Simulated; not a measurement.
**Rb3Ba: energies, forces and stress near the listed structure**

Aim: see how energy, forces, stress and gap of Rb3Ba answer to further strains and shifts, swapped elements. Nothing is relaxed unless a step says so.

Program: an electronic-structure code. Level of theory: DFT PBEsol, scalar-relativistic, plane waves, PAW. These are calculated values, not measurements.

**1. Starting point**

The structure is tetragonal, space group I4/mmm (No. 139). Conventional cell: a = 6.743 Å, b = 6.743 Å, c = 14.743 Å, α = 90.00°, β = 90.00°, γ = 90.00°.

Coordinates:

```
Rb Ba
1.0
    -3.37146    3.37146    7.37135
     3.37146   -3.37146    7.37135
     3.37146    3.37146   -7.37135
Rb Ba
3 1
Cartesian
  0.0000 3.3715 3.6857
  3.3715 0.0000 3.6857
  0.0000 0.0000 7.3713
  0.0000 0.0000 0.0000
```

The structure comes from the Materials Project (structure only).

**2. A distortion of lower symmetry**

The change: strain xx, yy, zz, yz, xz, xy = +4.9, +4.9, -1.1, +0.0, +0.0, +0.0 %; atoms moved by 0.10 Å root mean square, at most 0.16 Å.

Input file input.yaml:

```yaml
crystal:
  lattice:
    - [-3.535177049, 3.535177049, 7.2870197789]
    - [3.535177049, -3.535177049, 7.2870197789]
    - [3.535177049, 3.535177049, -7.2870197789]
  atoms:
    - { symbol: Rb, position: [0.7481939874, 0.2481939874, 0.5] }
    - { symbol: Rb, position: [0.2481939874, 0.7481939874, 0.5] }
    - { symbol: Rb, position: [0.4925596428, 0.4925596428, 0.0] }
    - { symbol: Ba, position: [0.0110523824, 0.0110523824, 0.0] }
basis:
  ecutwfc: 420
kpoints:
  mp_grid: { grid: [8, 8, 8] }
hamiltonian:
  xc: pbesol
scf:
  occupations: { method: gaussian, width: 0.1 }
output:
  forces: true
  stress: true
  eigenvalues: true
  populations: true
```

The run is started by

```
$ dft run input.yaml --threads 1 --pin off --max-ram 1331MiB --backend cpu --events-out ev --progress --plain --runs-dir out
```

Standard output:

```text
Warning: RAYON_NUM_THREADS=1 ignored (pool sized by the plan → 1); use --threads N
Engine: dft, aarch64-unknown-linux-gnu
Pseudopotentials: kind: paw
Pseudopotential: Rb, paw, valence charge 9, recommended cutoff 420 eV (normal), Rb.paw
Pseudopotential: Ba, paw, valence charge 10, recommended cutoff 420 eV (normal), Ba.paw
Functional definition: PBEsol
  exchange = pbesol_x
  correlation = pbesol_c
Crystal: 4 atoms, lattice volume = 364.277 Å³
Basis set: ecut = 420 eV, 7125 PW (Γ), exchange–correlation on 120×120×120 points (8 copies of the dense FFT grid, shifted against one another)
Bands: 23, of which v1, the nominal top of the filled ones, is band 19 counted from 1 (18 counted from 0)
Symmetry: 8 space group operations
Space group: I4mm (ITA 107), of the structure as read, at distance tolerance 7.1e-5 Å
k-points: 59 of 512 (time reversal used)
Non-local potential: Rb, projectors of the file, l = 0: 3, l = 1: 2, l = 2: 2
Non-local potential: Ba, projectors of the file, l = 0: 3, l = 1: 2, l = 2: 2, l = 3: 2
PAW form: soft (Blöchl's): semilocal exchange-correlation on the pseudo side does not see the compensation charge
PAW frozen core: Rb, regenerated for the run's functional, and the local potential with it (the file was generated under x = pbe(κ = 0.804, μ = 0.2195149727645171), c = pbe(β = 0.06672455060314922))
PAW frozen core: Ba, regenerated for the run's functional, and the local potential with it (the file was generated under x = pbe(κ = 0.804, μ = 0.2195149727645171), c = pbe(β = 0.06672455060314922))
PAW one-centre angular grid: Rb, 110 points (default); XC on 64 Gauss nodes
PAW one-centre angular grid: Ba, 194 points (default); XC on 64 Gauss nodes
Initial density: superposition of atomic densities (neutral atoms: chi_scale 0, normalization atom), corrected by the library's trained network
Initial wavefunctions: pseudopotential atomic-orbital guess
Functional: x = pbesol(κ = 0.804, μ = 0.12345679012345678), c = pbesol(β = 0.046)
SCF iter   1: F=—  HF=-15512.913706 eV  |F-HF|=—  |Δ(HF+E_count)|=         —  Δρ=1.12e-3  dr2=8.31e-3  ethr=1.77e-3  ⟨swp⟩=8.3  Hψ=7216  notcnv=0
preconditioner: auto → Kerker (q_TF=auto, 1.864 Å⁻¹)  [metal: Δε(μ)=0.001 eV  Ē_g=1.318 eV  σ=0.100 eV  W_gap=0.01  n_scr=36 (ndim 8)  ℏωp=4.4 eV  f_vac=0.000  D(μ)=5.73/eV (n_scr^D=30)]
SCF iter   2: F=—  HF=-15512.915465 eV  |F-HF|=—  |Δ(HF+E_count)|=   1.76e-3  Δρ=5.82e-4  dr2=3.05e-3  ethr=2.25e-5  ⟨swp⟩=2.3  Hψ=2763  notcnv=0
SCF iter   3: F=—  HF=-15512.915160 eV  |F-HF|=—  |Δ(HF+E_count)|=   3.05e-4  Δρ=1.85e-4  dr2=5.34e-4  ethr=8.24e-6  ⟨swp⟩=2.0  Hψ=1521  notcnv=0
SCF iter   4: F=—  HF=-15512.915063 eV  |F-HF|=—  |Δ(HF+E_count)|=   9.74e-5  Δρ=6.01e-5  dr2=4.08e-5  ethr=1.44e-6  ⟨swp⟩=2.0  Hψ=1546  notcnv=0
SCF iter   5: F=—  HF=-15512.914854 eV  |F-HF|=—  |Δ(HF+E_count)|=   2.09e-4  Δρ=1.69e-5  dr2=2.34e-6  ethr=1.10e-7  ⟨swp⟩=2.8  Hψ=2120  notcnv=0
SCF iter   6: F=—  HF=-15512.914854 eV  |F-HF|=—  |Δ(HF+E_count)|=   2.35e-7  Δρ=6.80e-6  dr2=3.73e-7  ethr=6.32e-9  ⟨swp⟩=2.9  Hψ=2416  notcnv=0
SCF iter   7: F=-15512.914854 eV  HF=-15512.914854 eV  |F-HF|=2.94e-8  |Δ(HF+E_count)|=   7.63e-9  Δρ=2.67e-6  dr2=6.58e-8  ethr=2.70e-10  ⟨swp⟩=8.4  Hψ=7179  notcnv=0
SCF 1 converged in 7 iterations: F = -15512.914854 eV  dr2 = 6.58e-8
SCF converged after 7 iterations
Free energy (F): -15512.914854 eV
Harris-Foulkes:  -15512.914854 eV  (|F-HF|=2.94e-8)
Internal energy: -15512.885752 eV  (E = F + TS)
E sigma→0 (E₀):  -15512.900303 eV
Entropy (-TS):   -0.029103 eV (-7.276 meV/atom)
Fermi energy:    2.200716 eV
--- Per-component energies (eV) ---
  E_band       = -473.311709
  E_kinetic    = 736.285587
  E_local      = -2603.120184  (includes V_loc(G=0)·N_el)
  E_nonlocal   = 583.426726
  E_hartree    = 747.451808
  E_xc         = -546.498195
  E_vxc        = -533.571822  (∫ρ·V_xc dr)
  E_paw        = -12848.142128  (= ΣΔE_a)
  E_vpaw       = -151.229113  (= ΣTr[D̂ρ^β])
  E_aug_tail   = -0.000005  (compensation charges beyond the density's cutoff)
  E_ewald      = -1582.811805
  E_core_change = 0.522445  (= ΣΔE_core)
  E_smearing   = -0.029103  (= −TS)
  E_closure    = -0.000000  (closes the sum)
  Σ components = -15512.914854   (vs F -15512.914854, Δ=0.00e0)
--- Forces (eV/Å), atoms counted from 1 ---
  atom   1  Rb     0.00000000     0.00000000     0.03015193
  atom   2  Rb     0.00000000    -0.00000000     0.03015193
  atom   3  Rb     0.00000000    -0.00000000     0.02187128
  atom   4  Ba    -0.00000000     0.00000000    -0.08218338
  max |Σ_I F_I| component: 8.24e-6 eV/Å
--- Stress (GPa, compression-positive) ---
       -0.454700      -0.000000      -0.000000
       -0.000000      -0.454700      -0.000000
       -0.000000      -0.000000      -0.437604
  P = ⅓ Tr σ = -0.4490 GPa (-4.490 kbar)
--- Band table (eV; the first three rows and the last of 59) ---
  k-point 0: bands = ["-27.9733", "-26.3772", "-26.3742", "-26.3452", "-13.0588", "-13.0509", "-13.0509", "-10.4981", "-10.4981", "-10.4883", "-10.4540", "-10.4539", "-10.4539", "-10.4268", "-10.4268", "-10.4228", "0.0955", "2.3171", "2.5290", "2.9227", "2.9227", "3.0266", "3.2577"]
  k-point 1: bands = ["-27.9733", "-26.3770", "-26.3744", "-26.3452", "-13.0588", "-13.0511", "-13.0509", "-10.5021", "-10.4901", "-10.4833", "-10.4602", "-10.4602", "-10.4499", "-10.4293", "-10.4247", "-10.4239", "0.2146", "2.4120", "2.5517", "2.7461", "2.8706", "2.9538", "3.2232"]
  k-point 2: bands = ["-27.9733", "-26.3764", "-26.3749", "-26.3452", "-13.0587", "-13.0515", "-13.0512", "-10.5080", "-10.4778", "-10.4742", "-10.4710", "-10.4674", "-10.4467", "-10.4327", "-10.4274", "-10.4210", "0.5581", "2.4051", "2.4840", "2.6179", "2.6727", "2.8170", "2.9995"]
  k-point 58: bands = ["-27.9733", "-26.3771", "-26.3742", "-26.3453", "-13.0585", "-13.0510", "-13.0510", "-10.5024", "-10.5024", "-10.4666", "-10.4533", "-10.4479", "-10.4479", "-10.4466", "-10.4283", "-10.4283", "0.7902", "1.1448", "2.2501", "2.5002", "2.9896", "2.9896", "3.1406"]
--- Löwdin populations: 4 sites ---
  site symbol       q [e]
     0     Rb      9.1013
     1     Rb      9.1013
     2     Rb      9.0912
     3     Ba      9.3116
  spilling = 0.010663 (of n_electrons = 37.000000)
```

Run time: 51 s. Hardware: 1 thread of an Arm CPU, shared host; peak memory 0.74 GiB.

By site:

```csv
atom,Löwdin electrons
Rb1,9.10
Rb2,9.10
Rb3,9.09
Ba4,9.31
```

The Löwdin counts miss 0.39 of the 37 electrons, which the atomic orbitals do not span, so they are no charges.

Sizes of the forces (eV/Å): Rb1 0.03, Rb2 0.03, Rb3 0.02, Ba4 0.08.

**3. A distortion of lower symmetry**

The change: strain xx, yy, zz, yz, xz, xy = -3.6, -3.4, -4.0, +0.0, +0.0, -1.0 %; atoms moved by 0.10 Å root mean square, at most 0.14 Å.

Input file input.yaml:

```yaml
crystal:
  lattice:
    - [-3.2831942034, 3.2906114132, 7.0764203665]
    - [3.2831942034, -3.2906114132, 7.0764203665]
    - [3.2157650234, 3.2231822332, -7.0764203665]
  atoms:
    - { symbol: Rb, position: [0.7404073613, 0.2404073613, 0.5] }
    - { symbol: Rb, position: [0.2595926387, 0.7595926387, 0.5] }
    - { symbol: Rb, position: [0.5, 0.5, 0.0] }
    - { symbol: Ba, position: [0.0, 0.0, 0.0] }
basis:
  ecutwfc: 420
kpoints:
  mp_grid: { grid: [8, 8, 8] }
hamiltonian:
  xc: pbesol
scf:
  occupations: { method: gaussian, width: 0.1 }
output:
  forces: true
  stress: true
  eigenvalues: true
```

The run is started by

```
$ dft run input.yaml --threads 1 --pin off --max-ram 1331MiB --backend cpu --events-out ev --progress --plain --runs-dir out
```

Standard output:

```text
Warning: RAYON_NUM_THREADS=1 ignored (pool sized by the plan → 1); use --threads N
[... 7 set-up lines as earlier in the session ...]
Crystal: 4 atoms, lattice volume = 299.533 Å³
Basis set: ecut = 420 eV, 5827 PW (Γ), exchange–correlation on 120×120×120 points (8 copies of the dense FFT grid, shifted against one another)
Bands: 23, of which v1, the nominal top of the filled ones, is band 19 counted from 1 (18 counted from 0)
Symmetry: 4 space group operations
Space group: C2/m (ITA 12), of the structure as read, at distance tolerance 6.7e-5 Å
k-points: 150 of 512
[... 10 set-up lines as earlier in the session ...]
SCF iter   1: F=—  HF=-15512.986674 eV  |F-HF|=—  |Δ(HF+E_count)|=         —  Δρ=1.24e-3  dr2=4.13e-3  ethr=1.77e-3  ⟨swp⟩=7.7  Hψ=17973  notcnv=0
preconditioner: auto → Kerker (q_TF=auto, 1.925 Å⁻¹)  [metal: Δε(μ)=0.012 eV  Ē_g=1.396 eV  σ=0.100 eV  W_gap=0.07  n_scr=32 (ndim 8)  ℏωp=4.8 eV  f_vac=0.000  D(μ)=5.78/eV (n_scr^D=32)]
SCF iter   2: F=—  HF=-15512.987704 eV  |F-HF|=—  |Δ(HF+E_count)|=   1.03e-3  Δρ=6.26e-4  dr2=1.41e-3  ethr=1.12e-5  ⟨swp⟩=2.5  Hψ=7615  notcnv=0
SCF iter   3: F=—  HF=-15512.987708 eV  |F-HF|=—  |Δ(HF+E_count)|=   4.65e-6  Δρ=1.58e-4  dr2=2.27e-4  ethr=3.81e-6  ⟨swp⟩=2.0  Hψ=5966  notcnv=0
SCF iter   4: F=—  HF=-15512.987688 eV  |F-HF|=—  |Δ(HF+E_count)|=   2.02e-5  Δρ=7.35e-5  dr2=6.85e-5  ethr=6.14e-7  ⟨swp⟩=1.9  Hψ=3685  notcnv=0
SCF iter   5: F=—  HF=-15512.987817 eV  |F-HF|=—  |Δ(HF+E_count)|=   1.29e-4  Δρ=1.60e-5  dr2=2.33e-6  ethr=1.85e-7  ⟨swp⟩=2.0  Hψ=3931  notcnv=0
SCF iter   6: F=—  HF=-15512.987817 eV  |F-HF|=—  |Δ(HF+E_count)|=   3.70e-8  Δρ=5.51e-6  dr2=3.50e-7  ethr=6.29e-9  ⟨swp⟩=2.5  Hψ=5806  notcnv=0
SCF iter   7: F=-15512.987817 eV  HF=-15512.987817 eV  |F-HF|=1.31e-8  |Δ(HF+E_count)|=   5.21e-8  Δρ=2.07e-6  dr2=2.95e-8  ethr=2.70e-10  ⟨swp⟩=7.5  Hψ=16881  notcnv=0
SCF 1 converged in 7 iterations: F = -15512.987817 eV  dr2 = 2.95e-8
SCF converged after 7 iterations
Free energy (F): -15512.987817 eV
Harris-Foulkes:  -15512.987817 eV  (|F-HF|=1.31e-8)
Internal energy: -15512.958878 eV  (E = F + TS)
E sigma→0 (E₀):  -15512.973347 eV
Entropy (-TS):   -0.028939 eV (-7.235 meV/atom)
Fermi energy:    3.138036 eV
--- Per-component energies (eV) ---
  E_band       = -433.423710
  E_kinetic    = 738.656646
  E_local      = -2432.188473  (includes V_loc(G=0)·N_el)
  E_nonlocal   = 584.207013
  E_hartree    = 681.495789
  E_xc         = -548.081092
  E_vxc        = -535.734132  (∫ρ·V_xc dr)
  E_paw        = -12848.296857  (= ΣΔE_a)
  E_vpaw       = -151.355283  (= ΣTr[D̂ρ^β])
  E_aug_tail   = -0.000006  (compensation charges beyond the density's cutoff)
  E_ewald      = -1689.274344
  E_core_change = 0.522445  (= ΣΔE_core)
  E_smearing   = -0.028939  (= −TS)
  E_closure    = -0.000000  (closes the sum)
  Σ components = -15512.987817   (vs F -15512.987817, Δ=0.00e0)
--- Forces (eV/Å), atoms counted from 1 ---
  atom   1  Rb     0.00000000     0.00000000     0.06931481
  atom   2  Rb    -0.00000000    -0.00000000    -0.06931481
  atom   3  Rb     0.00000000     0.00000000     0.00000000
  atom   4  Ba     0.00000000     0.00000000     0.00000000
  max |Σ_I F_I| component: 1.39e-17 eV/Å
--- Stress (GPa, compression-positive) ---
        0.156290       0.100739      -0.000000
        0.100739       0.236203       0.000000
       -0.000000       0.000000       0.164793
  P = ⅓ Tr σ = 0.1858 GPa (1.858 kbar)
--- Band table (eV; the first three rows and the last of 150) ---
  k-point 0: bands = ["-26.7156", "-25.3198", "-25.3102", "-25.2445", "-11.8342", "-11.8215", "-11.8151", "-9.4977", "-9.4787", "-9.4580", "-9.3964", "-9.3944", "-9.3805", "-9.3472", "-9.3359", "-9.3251", "0.8083", "3.0786", "3.3695", "3.9787", "4.0234", "4.0266", "4.2342"]
  k-point 1: bands = ["-26.7156", "-25.3190", "-25.3110", "-25.2445", "-11.8341", "-11.8213", "-11.8156", "-9.4860", "-9.4789", "-9.4489", "-9.4110", "-9.3961", "-9.3840", "-9.3525", "-9.3350", "-9.3270", "0.9619", "3.2078", "3.4288", "3.7922", "3.9104", "4.0058", "4.2247"]
  k-point 2: bands = ["-26.7156", "-25.3170", "-25.3129", "-25.2446", "-11.8338", "-11.8219", "-11.8170", "-9.4977", "-9.4476", "-9.4388", "-9.4255", "-9.4191", "-9.3772", "-9.3591", "-9.3327", "-9.3297", "1.3973", "3.3632", "3.4529", "3.5736", "3.6484", "3.8462", "4.1310"]
  k-point 149: bands = ["-26.7156", "-25.3196", "-25.3102", "-25.2447", "-11.8330", "-11.8217", "-11.8153", "-9.5030", "-9.4849", "-9.4257", "-9.3975", "-9.3802", "-9.3726", "-9.3609", "-9.3493", "-9.3428", "1.6000", "1.9384", "3.0659", "3.4157", "3.9073", "3.9536", "4.1586"]
```

It took 49 s on 1 thread of an Arm CPU, shared host; peak memory 1 GiB.

Sizes of the forces (eV/Å): Rb1 0.07, Rb2 0.07, Rb3 0.00, Ba4 0.00.

**4. A change within the space group**

What differs from the listed cell: strain xx, yy, zz, yz, xz, xy = +0.0, +0.0, +6.0, +0.0, +0.0, +0.0 %.

Input file input.yaml:

```yaml
crystal:
  lattice:
    - [-3.3709532812, 3.3709532812, 7.8125231778]
    - [3.3709532812, -3.3709532812, 7.8125231778]
    - [3.3709532812, 3.3709532812, -7.8125231778]
  atoms:
    - { symbol: Rb, position: [0.75, 0.25, 0.5] }
    - { symbol: Rb, position: [0.25, 0.75, 0.5] }
    - { symbol: Rb, position: [0.5, 0.5, 0.0] }
    - { symbol: Ba, position: [0.0, 0.0, 0.0] }
basis:
  ecutwfc: 420
kpoints:
  mp_grid: { grid: [8, 8, 8] }
hamiltonian:
  xc: pbesol
scf:
  occupations: { method: gaussian, width: 0.1 }
output:
  forces: true
  stress: true
  eigenvalues: true
  populations: true
  write_density: true
  write_potential: true
  elf: true
  volumetric_format: npy
```

The run is started by

```
$ dft run input.yaml --threads 1 --pin off --max-ram 1331MiB --backend cpu --events-out ev --progress --plain --runs-dir out
```

Standard output:

```text
Warning: RAYON_NUM_THREADS=1 ignored (pool sized by the plan → 1); use --threads N
[... 7 set-up lines as earlier in the session ...]
Crystal: 4 atoms, lattice volume = 355.105 Å³
Basis set: ecut = 420 eV, 6971 PW (Γ), exchange–correlation on 128×128×128 points (8 copies of the dense FFT grid, shifted against one another)
Bands: 23, of which v1, the nominal top of the filled ones, is band 19 counted from 1 (18 counted from 0)
Symmetry: 16 space group operations
Space group: I4/mmm (ITA 139), of the structure as read, at distance tolerance 7.1e-5 Å
k-points: 59 of 512
[... 10 set-up lines as earlier in the session ...]
SCF iter   1: F=—  HF=-15512.935727 eV  |F-HF|=—  |Δ(HF+E_count)|=         —  Δρ=1.11e-3  dr2=8.05e-3  ethr=1.77e-3  ⟨swp⟩=8.2  Hψ=7248  notcnv=0
preconditioner: auto → Kerker (q_TF=auto, 1.872 Å⁻¹)  [metal: Δε(μ)=0.017 eV  Ē_g=1.332 eV  σ=0.100 eV  W_gap=0.10  n_scr=36 (ndim 8)  ℏωp=4.4 eV  f_vac=0.000  D(μ)=5.43/eV (n_scr^D=32)]
SCF iter   2: F=—  HF=-15512.937279 eV  |F-HF|=—  |Δ(HF+E_count)|=   1.55e-3  Δρ=5.75e-4  dr2=2.86e-3  ethr=2.18e-5  ⟨swp⟩=2.2  Hψ=2736  notcnv=0
SCF iter   3: F=—  HF=-15512.937048 eV  |F-HF|=—  |Δ(HF+E_count)|=   2.31e-4  Δρ=1.78e-4  dr2=5.05e-4  ethr=7.72e-6  ⟨swp⟩=2.0  Hψ=1516  notcnv=0
SCF iter   4: F=—  HF=-15512.936971 eV  |F-HF|=—  |Δ(HF+E_count)|=   7.70e-5  Δρ=6.42e-5  dr2=4.70e-5  ethr=1.36e-6  ⟨swp⟩=2.0  Hψ=1533  notcnv=0
SCF iter   5: F=—  HF=-15512.937120 eV  |F-HF|=—  |Δ(HF+E_count)|=   1.48e-4  Δρ=1.61e-5  dr2=1.73e-6  ethr=1.27e-7  ⟨swp⟩=2.5  Hψ=2047  notcnv=0
SCF iter   6: F=—  HF=-15512.937120 eV  |F-HF|=—  |Δ(HF+E_count)|=   3.81e-7  Δρ=5.47e-6  dr2=1.97e-7  ethr=4.68e-9  ⟨swp⟩=2.5  Hψ=2294  notcnv=0
SCF iter   7: F=-15512.937120 eV  HF=-15512.937120 eV  |F-HF|=6.49e-9  |Δ(HF+E_count)|=   2.15e-8  Δρ=1.69e-6  dr2=1.96e-8  ethr=2.70e-10  ⟨swp⟩=13.0  Hψ=10815  notcnv=0
SCF 1 converged in 7 iterations: F = -15512.937120 eV  dr2 = 1.96e-8
SCF converged after 7 iterations
Free energy (F): -15512.937120 eV
Harris-Foulkes:  -15512.937120 eV  (|F-HF|=6.49e-9)
Internal energy: -15512.909362 eV  (E = F + TS)
E sigma→0 (E₀):  -15512.923241 eV
Entropy (-TS):   -0.027758 eV (-6.940 meV/atom)
Fermi energy:    2.310001 eV
--- Per-component energies (eV) ---
  E_band       = -468.668521
  E_kinetic    = 736.541179
  E_local      = -2581.587147  (includes V_loc(G=0)·N_el)
  E_nonlocal   = 583.510588
  E_hartree    = 738.972179
  E_xc         = -546.689586
  E_vxc        = -533.832710  (∫ρ·V_xc dr)
  E_paw        = -12848.157622  (= ΣΔE_a)
  E_vpaw       = -151.241297  (= ΣTr[D̂ρ^β])
  E_aug_tail   = -0.000005  (compensation charges beyond the density's cutoff)
  E_ewald      = -1596.021391
  E_core_change = 0.522445  (= ΣΔE_core)
  E_smearing   = -0.027758  (= −TS)
  E_closure    = 0.000000  (closes the sum)
  Σ components = -15512.937120   (vs F -15512.937120, Δ=0.00e0)
--- Forces (eV/Å), atoms counted from 1 ---
  atom   1  Rb     0.00000000     0.00000000     0.00000000
  atom   2  Rb    -0.00000000     0.00000000     0.00000000
  atom   3  Rb    -0.00000000     0.00000000    -0.00000000
  atom   4  Ba    -0.00000000     0.00000000    -0.00000000
  max |Σ_I F_I| component: 4.34e-19 eV/Å
--- Stress (GPa, compression-positive) ---
       -0.342379       0.000000       0.000000
        0.000000      -0.342379       0.000000
       -0.000000       0.000000      -0.528287
  P = ⅓ Tr σ = -0.4043 GPa (-4.043 kbar)
--- Band table (eV; the first three rows and the last of 59) ---
  k-point 0: bands = ["-27.8072", "-26.2873", "-26.2816", "-26.1749", "-12.8911", "-12.8899", "-12.8899", "-10.4250", "-10.4250", "-10.3779", "-10.3504", "-10.3471", "-10.3471", "-10.2707", "-10.2707", "-10.2651", "0.1796", "2.2386", "2.5683", "3.1011", "3.1463", "3.1463", "3.2104"]
  k-point 1: bands = ["-27.8072", "-26.2869", "-26.2820", "-26.1749", "-12.8910", "-12.8902", "-12.8899", "-10.4271", "-10.4125", "-10.3753", "-10.3602", "-10.3527", "-10.3458", "-10.2720", "-10.2701", "-10.2658", "0.3122", "2.3601", "2.6060", "2.9461", "3.0065", "3.1469", "3.1511"]
  k-point 2: bands = ["-27.8071", "-26.2859", "-26.2830", "-26.1749", "-12.8910", "-12.8909", "-12.8903", "-10.4320", "-10.3919", "-10.3822", "-10.3690", "-10.3578", "-10.3428", "-10.2737", "-10.2690", "-10.2677", "0.6917", "2.5722", "2.6003", "2.7057", "2.7562", "2.9206", "3.1202"]
  k-point 58: bands = ["-27.8072", "-26.2873", "-26.2816", "-26.1749", "-12.8908", "-12.8900", "-12.8900", "-10.4259", "-10.4259", "-10.3701", "-10.3501", "-10.3463", "-10.3463", "-10.2743", "-10.2703", "-10.2703", "0.7668", "1.1331", "2.3757", "2.7186", "3.1246", "3.1246", "3.2735"]
--- Löwdin populations: 4 sites ---
  site symbol       q [e]
     0     Rb      9.0850
     1     Rb      9.0850
     2     Rb      9.1189
     3     Ba      9.3042
  spilling = 0.010996 (of n_electrons = 37.000000)
```

Run time: 34 s. Hardware: 1 thread of an Arm CPU, shared host; peak memory 0.77 GiB.

Per atom:

```csv
atom,Löwdin electrons
Rb1,9.09
Rb2,9.09
Rb3,9.12
Ba4,9.30
```

The Löwdin counts miss 0.41 of the 37 electrons, which the atomic orbitals do not span, so they are no charges.

Axes a, b and c in the maps are those of this run's conventional cell (a, b, c = 6.742, 6.742, 15.625 Å).

Density in a lattice plane of the grid's cell (edges 6.74 and 15.63 Å, at 0.000 of the third edge), which holds Rb and Ba.

Ten even steps from '0' (0.01 e/Å³) to '9' (1.70 e/Å³):
```
7300000003
0000000000
0000000000
0000373000
0000969000
0000373000
0000000000
0000000000
7300000003
5900000009
7300000003
0000000000
0000000000
0000373000
0000969000
0000373000
0000000000
0000000000
7300000003
1710000017
```
Columns run along the first of these edges and rows up along the second, over one cell in 10 and 20 even steps from the bottom left corner. Atoms in the plane (fractional): Rb at (0.50, 0.75), Rb at (0.50, 0.25), Rb at (0.00, 0.50), Ba at (0.00, 0.00).

ELF in the same plane.

Ten even steps from '0' (0.00) to '9' (0.87):
```
9921444129
2114323411
2330010033
4411999114
4304909403
3301999103
1220010022
1003222300
9911444119
0940444049
9911444119
1003222300
1220010022
3301999103
4304909403
4411999114
2330010033
2114323411
9921444129
0851444158
```
Columns run along the first of these edges and rows up along the second, over one cell in 10 and 20 even steps from the bottom left corner. Atoms in the plane (fractional): Rb at (0.50, 0.75), Rb at (0.50, 0.25), Rb at (0.00, 0.50), Ba at (0.00, 0.00).

Both are smooth fields of the valence electrons: close to the nuclei they are not physical.

[end of part 1 of 2]
